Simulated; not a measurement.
**SnGeO4: a trial structure relaxed**

The task: take a trial cell of SnGeO4 to zero force and stress.

Computed with an electronic-structure code (DFT PBE, scalar-relativistic, plane waves, PAW, unless a step's input says otherwise).

## 1. Starting point

The structure is monoclinic, space group P2/m (No. 10). Conventional cell: a = 4.996 Å, b = 3.277 Å, c = 5.107 Å, α = 90.00°, β = 90.00°, γ = 90.00°. Sn (site symmetry 2/m) has 6 O at 2.14 to 2.20 Å in its first shell of neighbours. Ge (site symmetry 2/m) is surrounded by 6 O at 2.14 to 2.20 Å. Around O (site symmetry m) lie 2 Ge at 2.14 Å and 1 Sn at 2.20 Å. O (site symmetry m) has 2 Sn at 2.14 Å and 1 Ge at 2.20 Å in its first shell of neighbours.

Structure file:

```
CELL_PARAMETERS angstrom
4.99632 0.00000 0.00000
0.00000 3.27687 0.00000
0.00000 0.00000 5.10666
ATOMIC_POSITIONS crystal
Sn 0.50000 0.50000 0.50000
Ge 0.00000 0.00000 0.00000
O 0.79527 0.50000 0.18152
O 0.20473 0.50000 0.81848
O 0.70473 0.00000 0.68152
O 0.29527 0.00000 0.31848
```

The start is an ordering of an alloy on its end members' structure types: elements ordered on the sites of the GeO2 type, Sn/Ge on Ge (P2/m, No. 10).

## 2. Probe: one point on a coarse mesh

The input, input.yaml:

```yaml
crystal:
  lattice:
    - [4.99632016, 0.0, 0.0]
    - [0.0, 3.27687168, 0.0]
    - [0.0, 0.0, 5.10665659]
  atoms:
    - { symbol: Sn, position: [0.5, 0.5, 0.5] }
    - { symbol: Ge, position: [0.0, 0.0, 0.0] }
    - { symbol: O, position: [0.79527098, 0.5, 0.18151601] }
    - { symbol: O, position: [0.20472902, 0.5, 0.81848399] }
    - { symbol: O, position: [0.70472902, 0.0, 0.68151601] }
    - { symbol: O, position: [0.29527098, 0.0, 0.31848399] }
basis:
  ecutwfc: 420
kpoints:
  mp_grid: { grid: [4, 6, 4] }
hamiltonian:
  xc: pbe
scf:
  occupations: { method: gaussian, width: 0.1 }
  lower_state_search: "off"
output:
  forces: true
  stress: true
  eigenvalues: true
```

The run is started by

```console
dft run input.yaml --threads 1 --pin off --max-ram 2560MiB --backend cpu --events-out ev --progress --plain --runs-dir out
```

Output (excerpt; [...] marks lines left out):

```text
[...]
SCF converged after 8 iterations
Free energy (F): -12586.585170 eV
[...]
E sigma→0 (E₀):  -12586.584683 eV
Entropy (-TS):   -0.000974 eV (-0.162 meV/atom)
Fermi energy:    5.968761 eV
[...]
--- Forces (eV/Å), atoms counted from 1 ---
  atom   1  Sn     0.00000000     0.00000000     0.00000000
  atom   2  Ge     0.00000000     0.00000000     0.00000000
  atom   3  O      1.39506046     0.00000000    -1.21323671
  atom   4  O     -1.39506046    -0.00000000     1.21323671
  atom   5  O      0.20291149    -0.00000000     0.39126324
  atom   6  O     -0.20291149     0.00000000    -0.39126324
[...]
--- Stress (GPa, compression-positive) ---
      -21.177459       0.000000      -1.125852
        0.000000     -26.581880       0.000000
       -1.125851       0.000000     -21.533246
  P = ⅓ Tr σ = -23.0975 GPa (-230.975 kbar)
--- Band table (eV; the first three rows and the last of 40) ---
[...]
```

Wall time 6.9 s (1 thread of Arm Neoverse V1, shared host); peak memory 0.39 GiB.

From the probe: pressure -23.1 GPa, largest force 1.85 eV/Å, gap on this mesh 0.19 eV. A guess like this is first relaxed loosely on the coarse mesh.

## 3. Rough relaxation on the coarse mesh

Edit input.yaml of step 2 so:

```diff
@@ -25 +25,6 @@
   eigenvalues: true
+relax:
+  adjacent_minimum: "off"
+  f_tol: 0.04
+  max_steps: 70
+  cell: { stress_tol: 0.4 }
```

The run is started by

```console
dft run input.yaml --threads 1 --pin off --max-ram 2560MiB --backend cpu --events-out ev --progress --plain --runs-dir out
```

Output:

```text
Warning: RAYON_NUM_THREADS=1 ignored (pool sized by the plan → 1); use --threads N
Engine: dft, aarch64-unknown-linux-gnu
Pseudopotentials: kind: paw
Pseudopotential: Sn, paw, valence charge 14, recommended cutoff 420 eV (normal), Sn.paw
Pseudopotential: Ge, paw, valence charge 14, recommended cutoff 420 eV (normal), Ge.paw
Pseudopotential: O, paw, valence charge 6, recommended cutoff 420 eV (normal), O.paw
Functional definition: PBE
  parameter kappa = 0.804
  parameter beta = 0.06672455060314922
  exchange = pbe_x(kappa = kappa, mu = beta*pi^2/3)
  correlation = pbe_c(beta = beta)
Crystal: 6 atoms, lattice volume = 83.608 Å³
Basis set: ecut = 420 eV, 1619 PW (Γ), exchange–correlation on 72×48×72 points (8 copies of the dense FFT grid, shifted against one another)
Bands: 32, of which v1, the nominal top of the filled ones, is band 26 counted from 1 (25 counted from 0)
Symmetry: 4 space group operations
Space group: P2/m (ITA 10), of the structure as read, at distance tolerance 4.4e-5 Å
k-points: 40 of 96
Non-local potential: Sn, projectors of the file, l = 0: 2, l = 1: 2, l = 2: 2, l = 3: 2
Non-local potential: Ge, projectors of the file, l = 0: 2, l = 1: 2, l = 2: 3, l = 3: 1
Non-local potential: O, projectors of the file, l = 0: 2, l = 1: 2, l = 2: 1
PAW form: soft (Blöchl's): semilocal exchange-correlation on the pseudo side does not see the compensation charge
PAW one-centre angular grid: Sn, 590 points (default); XC on 64 Gauss nodes
PAW one-centre angular grid: Ge, 590 points (default); XC on 64 Gauss nodes
PAW one-centre angular grid: O, 110 points (default); XC on 64 Gauss nodes
Initial density: superposition of atomic densities (neutral atoms: chi_scale 0, normalization atom), corrected by the library's trained network
Initial wavefunctions: pseudopotential atomic-orbital guess
Functional: x = pbe(κ = 0.804, μ = 0.2195149727645171), c = pbe(β = 0.06672455060314922)
SCF iter   1: F=—  HF=-12586.587341 eV  |F-HF|=—  |Δ(HF+E_count)|=         —  Δρ=3.85e-3  dr2=9.58e-3  ethr=1.77e-3  ⟨swp⟩=5.9  Hψ=5511  notcnv=0  defer=2
preconditioner: auto → Resta (q_TF=auto, 2.521 Å⁻¹)  ε∞=3.5  [insulator: Δε(μ)=0.189 eV  Ē_g=18.451 eV  σ=0.100 eV  W_gap=0.78  n_scr=22 (ndim 8)  ℏωp=29.3 eV  f_vac=0.071  D(μ)=0.19/eV (n_scr^D=0)  ε∞_Penn≈3.5]
SCF iter   2: F=—  HF=-12586.585403 eV  |F-HF|=—  |Δ(HF+E_count)|=   1.94e-3  Δρ=2.28e-3  dr2=2.99e-3  ethr=1.84e-5  ⟨swp⟩=2.1  Hψ=2055  notcnv=0  defer=2
SCF iter   3: F=—  HF=-12586.585032 eV  |F-HF|=—  |Δ(HF+E_count)|=   3.72e-4  Δρ=9.45e-4  dr2=5.64e-4  ethr=5.75e-6  ⟨swp⟩=2.0  Hψ=1607  notcnv=0  defer=2
SCF iter   4: F=—  HF=-12586.585075 eV  |F-HF|=—  |Δ(HF+E_count)|=   4.36e-5  Δρ=4.42e-4  dr2=1.36e-4  ethr=1.09e-6  ⟨swp⟩=2.7  Hψ=2129  notcnv=0  defer=2
SCF iter   5: F=—  HF=-12586.585060 eV  |F-HF|=—  |Δ(HF+E_count)|=   1.46e-5  Δρ=1.12e-4  dr2=1.33e-5  ethr=2.61e-7  ⟨swp⟩=2.0  Hψ=1704  notcnv=0  defer=2
SCF iter   6: F=—  HF=-12586.585170 eV  |F-HF|=—  |Δ(HF+E_count)|=   1.10e-4  Δρ=5.28e-5  dr2=2.08e-6  ethr=2.57e-8  ⟨swp⟩=2.0  Hψ=2051  notcnv=0  defer=2
SCF iter   7: F=—  HF=-12586.585170 eV  |F-HF|=—  |Δ(HF+E_count)|=   4.69e-7  Δρ=2.58e-5  dr2=4.31e-7  ethr=3.99e-9  ⟨swp⟩=2.3  Hψ=1856  notcnv=0  defer=2
SCF iter   8: F=-12586.585170 eV  HF=-12586.585170 eV  |F-HF|=1.06e-7  |Δ(HF+E_count)|=   2.25e-7  Δρ=9.89e-6  dr2=6.51e-8  ethr=1.92e-10  ⟨swp⟩=9.2  Hψ=5916  notcnv=0
SCF 1 converged in 8 iterations: F = -12586.585170 eV  dr2 = 6.51e-8
relax step   1: F+E_penalty+E_count = -12586.58516971 eV  Δ(F+E_penalty+E_count) = +0.000e0 eV  max|allowed force component| = 1.395e0 eV/Å  Δτ_max = 0.0000 Å  P = -23.098 GPa  Ω = 83.608 Å³  (8 SCF iters, dr2 threshold 1.00e-7 eV, accepted)
Crystal: 6 atoms, lattice volume = 72.839 Å³
Basis set: ecut = 420 eV, 1437 PW (Γ), exchange–correlation on 72×48×72 points (8 copies of the dense FFT grid, shifted against one another)
Initial density: handed on by an earlier stage of this run
Initial wavefunctions: those handed on with the density
iter 1 solved again at ethr=5.36e-4 eV; its pass at ethr=3.10e-3 eV (dr2=2.79e-1 eV) is discarded
SCF iter   1: F=—  HF=-12588.135162 eV  |F-HF|=—  |Δ(HF+E_count)|=         —  Δρ=2.27e-2  dr2=2.79e-1  ethr=5.36e-4  ⟨swp⟩=1.1  Hψ=6569  notcnv=0
preconditioner: auto → Resta (q_TF=auto, 2.579 Å⁻¹)  ε∞=3.5  [insulator: Δε(μ)=0.356 eV  Ē_g=19.820 eV  σ=0.100 eV  W_gap=0.99  n_scr=18 (ndim 8)  ℏωp=31.4 eV  f_vac=0.024  D(μ)=0.01/eV (n_scr^D=0)  ε∞_Penn≈3.5]
SCF iter   2: F=—  HF=-12588.066410 eV  |F-HF|=—  |Δ(HF+E_count)|=   6.88e-2  Δρ=7.77e-3  dr2=2.27e-2  ethr=5.36e-4  ⟨swp⟩=2.0  Hψ=2000  notcnv=0
SCF iter   3: F=—  HF=-12588.065478 eV  |F-HF|=—  |Δ(HF+E_count)|=   9.32e-4  Δρ=3.93e-3  dr2=7.41e-3  ethr=4.37e-5  ⟨swp⟩=1.8  Hψ=1892  notcnv=0
SCF iter   4: F=—  HF=-12588.066201 eV  |F-HF|=—  |Δ(HF+E_count)|=   7.23e-4  Δρ=1.22e-3  dr2=1.02e-3  ethr=1.43e-5  ⟨swp⟩=2.8  Hψ=2192  notcnv=0
SCF iter   5: F=—  HF=-12588.066063 eV  |F-HF|=—  |Δ(HF+E_count)|=   1.38e-4  Δρ=5.23e-4  dr2=1.63e-4  ethr=1.97e-6  ⟨swp⟩=2.0  Hψ=2306  notcnv=0
SCF iter   6: F=—  HF=-12588.066086 eV  |F-HF|=—  |Δ(HF+E_count)|=   2.32e-5  Δρ=2.01e-4  dr2=2.25e-5  ethr=3.14e-7  ⟨swp⟩=2.0  Hψ=1693  notcnv=0
SCF iter   7: F=—  HF=-12588.066101 eV  |F-HF|=—  |Δ(HF+E_count)|=   1.53e-5  Δρ=5.38e-5  dr2=2.13e-6  ethr=4.32e-8  ⟨swp⟩=2.0  Hψ=2291  notcnv=0
SCF iter   8: F=-12588.066104 eV  HF=-12588.066104 eV  |F-HF|=2.99e-7  |Δ(HF+E_count)|=   2.71e-6  Δρ=1.54e-5  dr2=1.63e-7  ethr=1.15e-9  ⟨swp⟩=7.6  Hψ=5496  notcnv=0
SCF 2 converged in 8 iterations: F = -12588.066104 eV  dr2 = 1.63e-7
relax step   2: F+E_penalty+E_count = -12588.06610442 eV  Δ(F+E_penalty+E_count) = -1.481e0 eV  max|allowed force component| = 6.318e-1 eV/Å  Δτ_max = 0.0615 Å  P = -11.488 GPa  Ω = 72.839 Å³  energy of the carried Pulay correction = +4.934e-2 eV  (8 SCF iters, dr2 threshold 6.00e-7 eV, accepted)
Crystal: 6 atoms, lattice volume = 64.564 Å³
Basis set: ecut = 420 eV, 1251 PW (Γ), exchange–correlation on 72×48×72 points (8 copies of the dense FFT grid, shifted against one another)
iter 1 solved again at ethr=6.26e-4 eV; its pass at ethr=3.10e-3 eV (dr2=3.25e-1 eV) is discarded
SCF iter   1: F=—  HF=-12588.362458 eV  |F-HF|=—  |Δ(HF+E_count)|=         —  Δρ=2.64e-2  dr2=3.26e-1  ethr=6.26e-4  ⟨swp⟩=1.1  Hψ=6528  notcnv=0
preconditioner: auto → Resta (q_TF=auto, 2.632 Å⁻¹)  ε∞=3.5  [insulator: Δε(μ)=1.275 eV  Ē_g=20.997 eV  σ=0.100 eV  W_gap=1.00  n_scr=18 (ndim 8)  ℏωp=33.3 eV  f_vac=0.011  D(μ)=0.00/eV (n_scr^D=0)  ε∞_Penn≈3.5]
SCF iter   2: F=—  HF=-12588.279497 eV  |F-HF|=—  |Δ(HF+E_count)|=   8.30e-2  Δρ=8.82e-3  dr2=2.49e-2  ethr=6.26e-4  ⟨swp⟩=2.1  Hψ=2000  notcnv=0
SCF iter   3: F=—  HF=-12588.278856 eV  |F-HF|=—  |Δ(HF+E_count)|=   6.41e-4  Δρ=4.06e-3  dr2=6.35e-3  ethr=4.80e-5  ⟨swp⟩=2.0  Hψ=2041  notcnv=0
SCF iter   4: F=—  HF=-12588.279504 eV  |F-HF|=—  |Δ(HF+E_count)|=   6.48e-4  Δρ=1.00e-3  dr2=5.37e-4  ethr=1.22e-5  ⟨swp⟩=2.9  Hψ=2270  notcnv=0
SCF iter   5: F=—  HF=-12588.279495 eV  |F-HF|=—  |Δ(HF+E_count)|=   8.98e-6  Δρ=4.35e-4  dr2=1.06e-4  ethr=1.03e-6  ⟨swp⟩=2.0  Hψ=2334  notcnv=0
SCF iter   6: F=—  HF=-12588.279532 eV  |F-HF|=—  |Δ(HF+E_count)|=   3.71e-5  Δρ=1.75e-4  dr2=1.60e-5  ethr=2.04e-7  ⟨swp⟩=2.0  Hψ=1790  notcnv=0
SCF iter   7: F=—  HF=-12588.279538 eV  |F-HF|=—  |Δ(HF+E_count)|=   6.61e-6  Δρ=4.70e-5  dr2=1.30e-6  ethr=3.07e-8  ⟨swp⟩=2.0  Hψ=2295  notcnv=0
SCF iter   8: F=-12588.279540 eV  HF=-12588.279540 eV  |F-HF|=1.52e-7  |Δ(HF+E_count)|=   1.33e-6  Δρ=1.39e-5  dr2=1.22e-7  ethr=1.15e-9  ⟨swp⟩=6.2  Hψ=5182  notcnv=0
the search or the solves at the SCF's close seem to have found levels that the self-consistency loop had missed (the run counts 1). By its estimate they hold under 1e-12 electrons; where the run keeps them, the occupations were computed again with them
SCF 3 converged in 8 iterations: F = -12588.279540 eV  dr2 = 1.22e-7
relax step   3: F+E_penalty+E_count = -12588.27953979 eV  Δ(F+E_penalty+E_count) = -2.134e-1 eV  max|allowed force component| = 6.869e-1 eV/Å  Δτ_max = 0.1031 Å  P = +8.828 GPa  Ω = 64.564 Å³  energy of the carried Pulay correction = +9.215e-2 eV  (8 SCF iters, dr2 threshold 6.00e-7 eV, accepted)
[... 13 lines left out ...]
relax step   4: F+E_penalty+E_count = -12588.36965339 eV  Δ(F+E_penalty+E_count) = -9.011e-2 eV  max|allowed force component| = 7.497e-2 eV/Å  Δτ_max = 0.1365 Å  P = +2.239 GPa  Ω = 66.210 Å³  energy of the carried Pulay correction = +8.326e-2 eV  (8 SCF iters, dr2 threshold 6.00e-7 eV, accepted)
[... 13 lines left out ...]
relax step   5: F+E_penalty+E_count = -12588.40729302 eV  Δ(F+E_penalty+E_count) = -3.764e-2 eV  max|allowed force component| = 9.839e-3 eV/Å  Δτ_max = 0.0599 Å  P = -0.162 GPa  Ω = 67.162 Å³  energy of the carried Pulay correction = +7.820e-2 eV  (7 SCF iters, dr2 threshold 6.00e-7 eV, accepted)
[... 10 lines left out ...]
relax step   6: F+E_penalty+E_count = -12588.40845303 eV  Δ(F+E_penalty+E_count) = -1.160e-3 eV  max|allowed force component| = 1.853e-2 eV/Å  Δτ_max = 0.0099 Å  P = +0.036 GPa  Ω = 67.067 Å³  energy of the carried Pulay correction = +7.871e-2 eV  (5 SCF iters, dr2 threshold 6.00e-7 eV, accepted)
[... 11 lines left out ...]
relax step   7: F+E_penalty+E_count = -12588.38006161 eV  Δ(F+E_penalty+E_count) = +2.839e-2 eV  max|allowed force component| = 1.822e-2 eV/Å  Δτ_max = 0.0000 Å  P = -0.758 GPa  Ω = 67.067 Å³  stress off target by 8.80e-1 GPa  SCF on the basis re-selected at this cell (its energy is not comparable with the rows above)  (6 SCF iters)
[... 11 lines left out ...]
relax step   8: F+E_penalty+E_count = -12588.38222730 eV  Δ(F+E_penalty+E_count) = -2.166e-3 eV  max|allowed force component| = 2.317e-2 eV/Å  Δτ_max = 0.0027 Å  P = +0.140 GPa  Ω = 66.763 Å³  energy of the carried Pulay correction = +1.560e-3 eV  (5 SCF iters, dr2 threshold 6.00e-7 eV, accepted)
iter 1 solved again at ethr=2.46e-8 eV; its pass at ethr=3.10e-3 eV (dr2=1.28e-5 eV) is discarded
SCF iter   1: F=—  HF=-12588.380736 eV  |F-HF|=—  |Δ(HF+E_count)|=         —  Δρ=4.47e-5  dr2=3.40e-7  ethr=2.46e-8  ⟨swp⟩=3.0  Hψ=9147  notcnv=0
preconditioner: auto → Resta (q_TF=auto, 2.617 Å⁻¹)  ε∞=3.5  [insulator: Δε(μ)=0.678 eV  Ē_g=20.548 eV  σ=0.100 eV  W_gap=1.00  n_scr=18 (ndim 8)  ℏωp=32.8 eV  f_vac=0.028  D(μ)=0.00/eV (n_scr^D=0)  ε∞_Penn≈3.5]
SCF iter   2: F=—  HF=-12588.380785 eV  |F-HF|=—  |Δ(HF+E_count)|=   4.87e-5  Δρ=2.14e-5  dr2=9.70e-8  ethr=6.54e-10  ⟨swp⟩=2.0  Hψ=1928  notcnv=0
SCF iter   3: F=—  HF=-12588.380785 eV  |F-HF|=—  |Δ(HF+E_count)|=   1.02e-7  Δρ=1.02e-5  dr2=2.77e-8  ethr=1.86e-10  ⟨swp⟩=2.4  Hψ=1683  notcnv=0
SCF iter   4: F=—  HF=-12588.380785 eV  |F-HF|=—  |Δ(HF+E_count)|=   3.60e-8  Δρ=3.23e-6  dr2=5.75e-9  ethr=5.32e-11  ⟨swp⟩=2.0  Hψ=1915  notcnv=0
SCF iter   5: F=-12588.380785 eV  HF=-12588.380785 eV  |F-HF|=4.49e-10  |Δ(HF+E_count)|=  2.60e-10  Δρ=9.96e-7  dr2=5.83e-10  ethr=7.38e-12  ⟨swp⟩=5.0  Hψ=4122  notcnv=0
SCF 9 converged in 5 iterations: F = -12588.380785 eV  dr2 = 5.83e-10
relax step   9: F+E_penalty+E_count = -12588.38078537 eV  Δ(F+E_penalty+E_count) = +1.442e-3 eV  max|allowed force component| = 2.334e-2 eV/Å  Δτ_max = 0.0000 Å  P = +0.112 GPa  Ω = 66.763 Å³  stress off target by 1.46e-1 GPa  SCF on the basis re-selected at this cell (its energy is not comparable with the rows above)  (5 SCF iters)
basis re-selected at this cell: Δ(F+E_penalty+E_count) = +1.442e-3 eV, ΔP = -0.029 GPa vs the last step (what re-selecting the basis moved, of the pressure what is left beyond the Pulay correction that the steps carried, after the strain that the cell walked since its last selection, with what the two solves' SCF thresholds leave and, on support functions, any second-order correction that the steps lacked; it is no measure of the basis error at this ecutwfc). This SCF's stress stands 1.46e-1 GPa from its target on what of the cell is left free (relax.cell.stress_tol is 4.00e-1 GPa) and its largest allowed force component is 2.33e-2 eV/Å (relax.f_tol is 4.00e-2 eV/Å): within both
SCF converged after 5 iterations
Free energy (F): -12588.380785 eV
Harris-Foulkes:  -12588.380785 eV  (|F-HF|=4.49e-10)
Internal energy: -12588.380785 eV  (E = F + TS)
E sigma→0 (E₀):  -12588.380785 eV
Entropy (-TS):   -0.000000 eV (-0.000 meV/atom)
Fermi energy:    9.560487 eV
--- Per-component energies (eV) ---
  E_band       = -188.391662
  E_kinetic    = 1003.048902
  E_local      = -4313.340752  (includes V_loc(G=0)·N_el)
  E_nonlocal   = 588.265320
  E_hartree    = 1953.942867
  E_xc         = -748.402813
  E_vxc        = -532.546056  (∫ρ·V_xc dr)
  E_paw        = -6808.138176  (= ΣΔE_a)
  E_vpaw       = -841.713947  (= ΣTr[D̂ρ^β])
  E_aug_tail   = 0.010140  (compensation charges beyond the density's cutoff)
  E_ewald      = -4263.766273
  E_smearing   = -0.000000  (= −TS)
  E_closure    = -0.000000  (closes the sum)
  Σ components = -12588.380785   (vs F -12588.380785, Δ=0.00e0)
--- Forces (eV/Å), atoms counted from 1 ---
  atom   1  Sn     0.00000000     0.00000000     0.00000000
  atom   2  Ge    -0.00000000     0.00000000     0.00000000
  atom   3  O      0.01177327     0.00000000    -0.01172432
  atom   4  O     -0.01177327    -0.00000000     0.01172432
  atom   5  O      0.02333691    -0.00000000     0.02269250
  atom   6  O     -0.02333691     0.00000000    -0.02269250
  max |Σ_I F_I| component: 6.94e-18 eV/Å
--- Stress (GPa, compression-positive) ---
        0.091295       0.000000      -0.016705
        0.000000       0.146054       0.000000
       -0.016705       0.000000       0.097871
  P = ⅓ Tr σ = 0.1117 GPa (1.117 kbar)
--- Band table (eV; the first three rows and the last of 40) ---
  k-point 0: bands = ["-15.0427", "-14.8764", "-14.8762", "-14.8254", "-14.7690", "-11.8620", "-11.1767", "-11.1748", "-10.9932", "-10.9808", "-10.4011", "-8.4697", "-7.8920", "-6.9203", "0.1250", "4.1606", "4.9044", "5.1195", "5.6406", "6.6501", "7.1052", "7.4973", "7.7075", "8.4251", "8.4703", "9.2215", "9.8995", "14.8040", "14.8290", "16.2107", "19.0942", "19.5261"]
  k-point 1: bands = ["-15.0405", "-14.8765", "-14.8762", "-14.8250", "-14.7690", "-11.8906", "-11.1783", "-11.1771", "-10.9912", "-10.9811", "-10.1929", "-8.7014", "-7.9223", "-6.9325", "0.5961", "3.4583", "4.9965", "5.1251", "6.0334", "6.6325", "7.0130", "7.3708", "7.5227", "7.8599", "8.4909", "8.9215", "11.2767", "14.3899", "15.4292", "16.2819", "19.6182", "19.6402"]
  k-point 2: bands = ["-15.0384", "-14.8765", "-14.8762", "-14.8246", "-14.7690", "-11.9188", "-11.1818", "-11.1776", "-10.9892", "-10.9814", "-9.7881", "-9.2579", "-7.6633", "-7.1089", "1.8336", "1.8969", "5.4856", "5.5435", "6.0522", "6.2758", "6.7075", "6.9863", "7.5324", "7.9418", "8.5600", "8.5891", "12.9326", "13.4019", "16.0441", "16.4941", "19.0194", "20.5723"]
  k-point 39: bands = ["-15.0366", "-14.9705", "-14.8189", "-14.7972", "-14.7901", "-12.1258", "-11.3937", "-11.1172", "-10.9603", "-10.9363", "-8.6179", "-8.1451", "-7.2685", "-6.9227", "-0.1550", "1.0319", "3.6152", "3.6970", "5.7501", "6.1403", "6.5019", "6.7174", "7.9928", "8.0579", "8.2647", "8.5175", "13.0766", "13.6498", "17.9796", "18.7354", "19.6761", "20.1743"]
--- Relaxed structure (7 steps of the walk, 7 accepted, 2 SCFs on fresh bases) ---
  F+E_penalty+E_count = -12588.38078537 eV   max|allowed force component| = 2.334e-2 eV/Å   (the final SCF, on the basis selected at the relaxed cell)
  cell:  # Å, volume = 66.7627 Å³
    - [4.6550820977887035, 4.483107832701019e-18, -0.04038024552962815]
    - [2.9402777694222356e-18, 3.0815472407466626, 5.3899121160039013e-17]
    - [-0.041271984247641495, 8.399605756522074e-17, 4.654479762816149]
  atoms:
    - { symbol: Sn, position: [0.4999999999999999, 0.5, 0.4999999999999999] }
    - { symbol: Ge, position: [1.1573340781647096e-19, -3.9182287914861445e-35, -4.527063843886794e-34] }
    - { symbol: O, position: [0.8171905503594091, 0.5, 0.18293442061754459] }
    - { symbol: O, position: [0.18280944964059082, 0.5, 0.8170655793824555] }
    - { symbol: O, position: [0.7070142360907286, -4.437430195582612e-18, 0.7071634537466435] }
    - { symbol: O, position: [0.2929857639092713, 4.4374301955826185e-18, 0.2928365462533563] }
```

Wall time 64 s (1 thread of Arm Neoverse V1, shared host); peak memory 0.41 GiB.

Relaxation path:

```csv
step,E - E(step 1) (eV/cell),largest force component (eV/Å),pressure (GPa),volume (Å³)
1,0.0000,1.3951,-23.10,83.61
2,-1.4809,0.6318,-11.49,72.84
3,-1.6944,0.6869,8.83,64.56
4,-1.7845,0.0750,2.24,66.21
5,-1.8221,0.0098,-0.16,67.16
6,-1.8233,0.0185,0.04,67.07
7,-1.7949,0.0182,-0.76,67.07
8,-1.7971,0.0232,0.14,66.76
9,-1.7956,0.0233,0.11,66.76
```

Step 1 is the start. Steps 7, 9 each repeat the geometry before them on a plane-wave basis chosen anew, so the energy can jump there without any move.

|  | before | after | change |
| --- | --- | --- | --- |
| a (Å) | 4.996 | 4.655 | -6.8 % |
| b (Å) | 3.277 | 3.082 | -6.0 % |
| c (Å) | 5.107 | 4.655 | -8.9 % |
| β (°) | 90.00 | 91.01 | +1.1 % |
| volume (Å³/atom) | 13.93 | 11.13 | -20.1 % |
| shortest distance (Å) | 2.142 | 1.911 | -10.8 % |
| space group (0.01 Å) | P2/m | Cmmm | changed |

(Continued in part 2 of 2.)
